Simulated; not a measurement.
# SiC2N4: lattice vibrations and screening, part 2 of 2

This session takes SiC2N4 and sets out to relax to small forces and stress, get the zone-centre modes and read the electric field gradients at the nuclei.

DFT PBEsol, scalar-relativistic, plane waves, PAW. Earlier steps stand in the parts before.

### Step 4. Field gradients

Contents of input.yaml:

```yaml
crystal:
  lattice:
    - [6.668335891, 0.0, 0.0]
    - [0.0, 6.668335891, 0.0]
    - [0.0, 0.0, 6.668335891]
  atoms:
    - { symbol: Si, position: [0.0, 0.0, 0.0] }
    - { symbol: Si, position: [0.5, 0.5, 0.5] }
    - { symbol: C, position: [0.75, 0.75, 0.75] }
    - { symbol: C, position: [0.75, 0.25, 0.25] }
    - { symbol: C, position: [0.25, 0.25, 0.75] }
    - { symbol: C, position: [0.25, 0.75, 0.25] }
    - { symbol: "N", position: [0.8544825763, 0.8544825763, 0.8544825763] }
    - { symbol: "N", position: [0.6455174237, 0.3544825763, 0.3544825763] }
    - { symbol: "N", position: [0.1455174237, 0.1455174237, 0.8544825763] }
    - { symbol: "N", position: [0.3544825763, 0.6455174237, 0.3544825763] }
    - { symbol: "N", position: [0.8544825763, 0.1455174237, 0.1455174237] }
    - { symbol: "N", position: [0.6455174237, 0.6455174237, 0.6455174237] }
    - { symbol: "N", position: [0.1455174237, 0.8544825763, 0.1455174237] }
    - { symbol: "N", position: [0.3544825763, 0.3544825763, 0.6455174237] }
basis:
  ecutwfc: 420
kpoints:
  mp_grid: { grid: [4, 4, 4] }
hamiltonian:
  xc: pbesol
scf:
  occupations: { method: fixed }
output:
  forces: true
  stress: true
  eigenvalues: true
  efg: {}
checkpoint:
  read: start.run
  write: ck
  compress: false
  write_wavefunctions: false
  write_every: 100000
```

Launch:

```sh
$ dft run input.yaml --threads 4 --pin off --max-ram 12288MiB --backend cpu --events-out ev --progress --plain --runs-dir out
```

Log:

```text
Warning: RAYON_NUM_THREADS=4 ignored (pool sized by the plan → 4); use --threads N
Engine: dft, x86_64-unknown-linux-gnu
Pseudopotentials: kind: paw
Pseudopotential: Si, paw, valence charge 4, recommended cutoff 420 eV (normal), Si.paw
Pseudopotential: C, paw, valence charge 4, recommended cutoff 420 eV (normal), C.paw
Pseudopotential: N, paw, valence charge 5, recommended cutoff 420 eV (normal), N.paw
Functional definition: PBEsol
  exchange = pbesol_x
  correlation = pbesol_c
Crystal: 14 atoms, lattice volume = 296.519 Å³
Basis set: ecut = 420 eV, 5743 PW (Γ), exchange–correlation on 90×90×90 points (8 copies of the dense FFT grid, shifted against one another)
Bands: 46, of which v1, the nominal top of the filled ones, is band 32 counted from 1 (31 counted from 0)
Symmetry: 48 space group operations
Space group: Pn-3m (ITA 224), of the structure as read, at distance tolerance 6.7e-5 Å
k-points: 10 of 64
Non-local potential: Si, projectors of the file, l = 0: 2, l = 1: 2, l = 2: 2
Non-local potential: C, projectors of the file, l = 0: 2, l = 1: 2, l = 2: 1
Non-local potential: N, projectors of the file, l = 0: 2, l = 1: 2, l = 2: 1
PAW form: soft (Blöchl's): semilocal exchange-correlation on the pseudo side does not see the compensation charge
PAW frozen core: Si, regenerated for the run's functional, and the local potential with it (the file was generated under x = pbe(κ = 0.804, μ = 0.2195149727645171), c = pbe(β = 0.06672455060314922))
PAW frozen core: C, regenerated for the run's functional, and the local potential with it (the file was generated under x = pbe(κ = 0.804, μ = 0.2195149727645171), c = pbe(β = 0.06672455060314922))
PAW frozen core: N, regenerated for the run's functional, and the local potential with it (the file was generated under x = pbe(κ = 0.804, μ = 0.2195149727645171), c = pbe(β = 0.06672455060314922))
PAW one-centre angular grid: Si, 110 points (default); XC on 64 Gauss nodes
PAW one-centre angular grid: C, 110 points (default); XC on 64 Gauss nodes
PAW one-centre angular grid: N, 110 points (default); XC on 64 Gauss nodes
Initial density: read from a saved state, or passed on in memory by an earlier SCF of this step, an earlier step, the calling program or the single point that the run made first
Stability of the state it starts from, as read at its close in the unpolarized treatment: not read negative (Ritz values of 1 − χ₀K, real part plus size of imaginary part, from 0.95 to 1.1, by its mixing steps under the symmetry group of the SCF that read it)
Initial wavefunctions: pseudopotential atomic-orbital guess
Functional: x = pbesol(κ = 0.804, μ = 0.12345679012345678), c = pbesol(β = 0.046)
iter 1 solved again at ethr=2.09e-6 eV; its pass at ethr=3.10e-3 eV (dr2=1.34e-3 eV) is discarded
SCF iter   1: F=—  HF=-5260.400830 eV  |F-HF|=—  |Δ(HF+E_count)|=         —  Δρ=5.58e-6  dr2=1.16e-7  ethr=2.09e-6  ⟨swp⟩=3.0  Hψ=2906  notcnv=0  defer=115
eigensolver tolerance schedule: the retry pair's looser diagonalisation over-reported the residual by 11500.99 of it (diagonalisation noise at an unbounded share of the residual, at the tolerance the schedule requests for it); recorded, not acted on — ethr = c·dr2/N_el stays at c = 1.0e-1
preconditioner: auto → Resta (q_TF=auto, 2.113 Å⁻¹)  ε∞=2.5  [insulator: Δε(μ)=4.228 eV  Ē_g=14.212 eV  n_scr=56 (ndim 8)  ℏωp=17.3 eV  f_vac=0.399  ε∞_Penn≈2.5]
SCF iter   2: F=—  HF=-5260.400757 eV  |F-HF|=—  |Δ(HF+E_count)|=   7.32e-5  Δρ=4.06e-6  dr2=7.88e-8  ethr=1.56e-10  ⟨swp⟩=14.1  Hψ=3731  notcnv=0
SCF iter   3: F=-5260.400757 eV  HF=-5260.400757 eV  |F-HF|=1.82e-8  |Δ(HF+E_count)|=   1.85e-8  Δρ=2.29e-6  dr2=2.19e-8  ethr=1.23e-10  ⟨swp⟩=2.1  Hψ=1350  notcnv=0
automatic band count: iteration 3 solves 40 bands in place of 46: the levels show a gap, and the empty bands left out lie too high to hold charge; the band table lists the bands solved (type scf.n_extra_bands for more)
SCF 1 converged in 3 iterations: F = -5260.400757 eV  dr2 = 2.19e-8
SCF converged after 3 iterations
Free energy (F): -5260.400757 eV
Harris-Foulkes:  -5260.400757 eV  (|F-HF|=1.82e-8)
Internal energy: -5260.400757 eV  (E = F + TS)
E sigma→0 (E₀):  -5260.400757 eV
Fermi energy:    -0.845702 eV
--- Per-component energies (eV) ---
  E_band       = -554.789212
  E_kinetic    = 1500.870179
  E_local      = -5000.594965  (includes V_loc(G=0)·N_el)
  E_nonlocal   = 531.444818
  E_hartree    = 1764.591523
  E_xc         = -762.613087
  E_vxc        = -919.932172  (∫ρ·V_xc dr)
  E_paw        = -2368.088603  (= ΣΔE_a)
  E_vpaw       = -195.764760  (= ΣTr[D̂ρ^β])
  E_aug_tail   = 0.000847  (compensation charges beyond the density's cutoff)
  E_ewald      = -926.383783
  E_core_change = 0.372314  (= ΣΔE_core)
  E_smearing   = -0.000000  (= −TS)
  E_closure    = -0.000000  (closes the sum)
  Σ components = -5260.400757   (vs F -5260.400757, Δ=0.00e0)
--- Forces (eV/Å), atoms counted from 1 ---
  atom   1  Si     0.00000000     0.00000000     0.00000000
  atom   2  Si    -0.00000000     0.00000000     0.00000000
  atom   3  C      0.00000000    -0.00000000    -0.00000000
  atom   4  C      0.00000000     0.00000000     0.00000000
  atom   5  C      0.00000000    -0.00000000     0.00000000
  atom   6  C      0.00000000     0.00000000    -0.00000000
  atom   7  N     -0.00069274    -0.00069274    -0.00069274
  atom   8  N      0.00069274    -0.00069274    -0.00069274
  atom   9  N      0.00069274     0.00069274    -0.00069274
  atom  10  N     -0.00069274     0.00069274    -0.00069274
  atom  11  N     -0.00069274     0.00069274     0.00069274
  atom  12  N      0.00069274     0.00069274     0.00069274
  atom  13  N      0.00069274    -0.00069274     0.00069274
  atom  14  N     -0.00069274    -0.00069274     0.00069274
  max |Σ_I F_I| component: 1.03e-17 eV/Å
--- Stress (GPa, compression-positive) ---
        0.009752       0.000000       0.000000
        0.000000       0.009752       0.000000
        0.000000       0.000000       0.009752
  P = ⅓ Tr σ = 0.0098 GPa (0.098 kbar)
--- PAW observables at the nuclei: V_zz in 10²¹ V/m², potentials from the cell's mean, atoms counted from 1 ---
  atom   1  Si V_zz =    -0.000000   η = 0.0000   by run symmetry: forbidden
            electrostatic potential = -1349.568407 V   contact ρ = none
  atom   2  Si V_zz =    +0.000000   η = 0.0000   by run symmetry: forbidden
            electrostatic potential = -1349.568407 V   contact ρ = none
  atom   3  C  V_zz =    -2.641147   η = 0.0000   by run symmetry: allowed
            electrostatic potential = -404.851578 V   contact ρ = none
  atom   4  C  V_zz =    -2.641147   η = 0.0000   by run symmetry: allowed
            electrostatic potential = -404.851578 V   contact ρ = none
  atom   5  C  V_zz =    -2.641147   η = 0.0000   by run symmetry: allowed
            electrostatic potential = -404.851578 V   contact ρ = none
  atom   6  C  V_zz =    -2.641147   η = 0.0000   by run symmetry: allowed
            electrostatic potential = -404.851578 V   contact ρ = none
  atom   7  N  V_zz =    +4.150821   η = 0.0000   by run symmetry: allowed
            electrostatic potential = -505.757526 V   contact ρ = none
  atom   8  N  V_zz =    +4.150821   η = 0.0000   by run symmetry: allowed
            electrostatic potential = -505.757526 V   contact ρ = none
  atom   9  N  V_zz =    +4.150821   η = 0.0000   by run symmetry: allowed
            electrostatic potential = -505.757526 V   contact ρ = none
  atom  10  N  V_zz =    +4.150821   η = 0.0000   by run symmetry: allowed
            electrostatic potential = -505.757526 V   contact ρ = none
  atom  11  N  V_zz =    +4.150821   η = 0.0000   by run symmetry: allowed
            electrostatic potential = -505.757526 V   contact ρ = none
  atom  12  N  V_zz =    +4.150821   η = 0.0000   by run symmetry: allowed
            electrostatic potential = -505.757526 V   contact ρ = none
  atom  13  N  V_zz =    +4.150821   η = 0.0000   by run symmetry: allowed
            electrostatic potential = -505.757526 V   contact ρ = none
  atom  14  N  V_zz =    +4.150821   η = 0.0000   by run symmetry: allowed
            electrostatic potential = -505.757526 V   contact ρ = none
--- Band table (eV; the first three rows and the last of 10) ---
  k-point 0: bands = ["-19.0872", "-18.6779", "-18.6779", "-18.6779", "-17.6728", "-16.9021", "-16.9021", "-16.9021", "-12.5013", "-11.3447", "-9.0761", "-9.0761", "-9.0761", "-8.1825", "-8.1825", "-8.1825", "-5.7253", "-5.7253", "-5.4247", "-5.4247", "-5.4247", "-5.1034", "-5.1034", "-5.1034", "-2.5732", "-2.5732", "-2.5732", "-2.3753", "-2.3753", "-0.8457", "-0.8457", "-0.8457", "3.5387", "3.5387", "3.5387", "3.7538", "4.5543", "4.5543", "6.6356", "6.6356"]
  k-point 1: bands = ["-19.0434", "-18.7643", "-18.6779", "-18.6779", "-17.5403", "-17.0067", "-16.9022", "-16.9022", "-12.3522", "-11.5508", "-9.0865", "-9.0865", "-8.8998", "-8.2827", "-8.1632", "-8.1632", "-5.6917", "-5.6528", "-5.4799", "-5.4196", "-5.4196", "-5.2207", "-5.1590", "-5.1590", "-2.5314", "-2.3896", "-2.3853", "-2.3853", "-2.1514", "-1.0868", "-1.0554", "-1.0554", "3.5876", "3.7970", "3.7970", "4.0867", "4.3198", "4.8692", "5.9547", "6.0865"]
  k-point 2: bands = ["-18.9222", "-18.9222", "-18.6777", "-18.6777", "-17.2622", "-17.2622", "-16.9022", "-16.9022", "-11.9761", "-11.9761", "-9.0966", "-9.0966", "-8.5568", "-8.5568", "-8.1437", "-8.1437", "-5.5965", "-5.5965", "-5.4576", "-5.4576", "-5.4115", "-5.4115", "-5.2150", "-5.2150", "-2.4468", "-2.4468", "-2.1262", "-2.1262", "-1.6273", "-1.6273", "-1.3345", "-1.3345", "3.8818", "3.8818", "4.1341", "4.1341", "4.8777", "4.8777", "5.5991", "5.5991"]
  k-point 9: bands = ["-19.0737", "-18.6823", "-18.6823", "-18.6823", "-17.6765", "-16.9018", "-16.9018", "-16.9018", "-12.4992", "-11.3471", "-9.0734", "-9.0734", "-9.0734", "-8.1968", "-8.1968", "-8.1968", "-5.5724", "-5.5724", "-5.5704", "-5.5704", "-5.5704", "-5.0580", "-5.0580", "-5.0580", "-2.4953", "-2.4953", "-2.4953", "-2.3907", "-2.3907", "-0.8665", "-0.8665", "-0.8665", "3.4357", "3.4357", "3.4357", "4.5672", "4.5672", "5.9713", "5.9713", "5.9713"]
```

Run time: 0.92 s. Hardware: 4 threads of AMD EPYC 9R45 (Zen 5), shared host; peak memory 0.75 GiB.

One row a distinct site:

| atom | V_zz (10²¹ V/m²) | η |
| --- | --- | --- |
| Si1 | 0.000 | zero by symmetry |
| C3 | -2.64 | 0.00 |
| N7 | 4.15 | 0.00 |

### Step 5. Results

What follows sums up all 2 parts.

| quantity | value |
| --- | --- |
| optical modes at Γ (without the LO field) | 27i to 2422 cm⁻¹ |
| ε∞, principal values | 2.61 |
| mean Born charges | Si +5.29, C +2.09, N -2.37 e |
| largest V_zz, in size | 4.15 ×10²¹ V/m² at N |

In words: The structure is unstable at the zone centre: 6 of 39 optical modes are imaginary (lowest 27i cm⁻¹). ε∞ is 2.61; with unstable modes no static constant is defined. N7 feels the strongest gradient, 4.15 ×10²¹ V/m². η is zero at all sites: each lies on an axis of threefold or higher symmetry, or has no gradient.
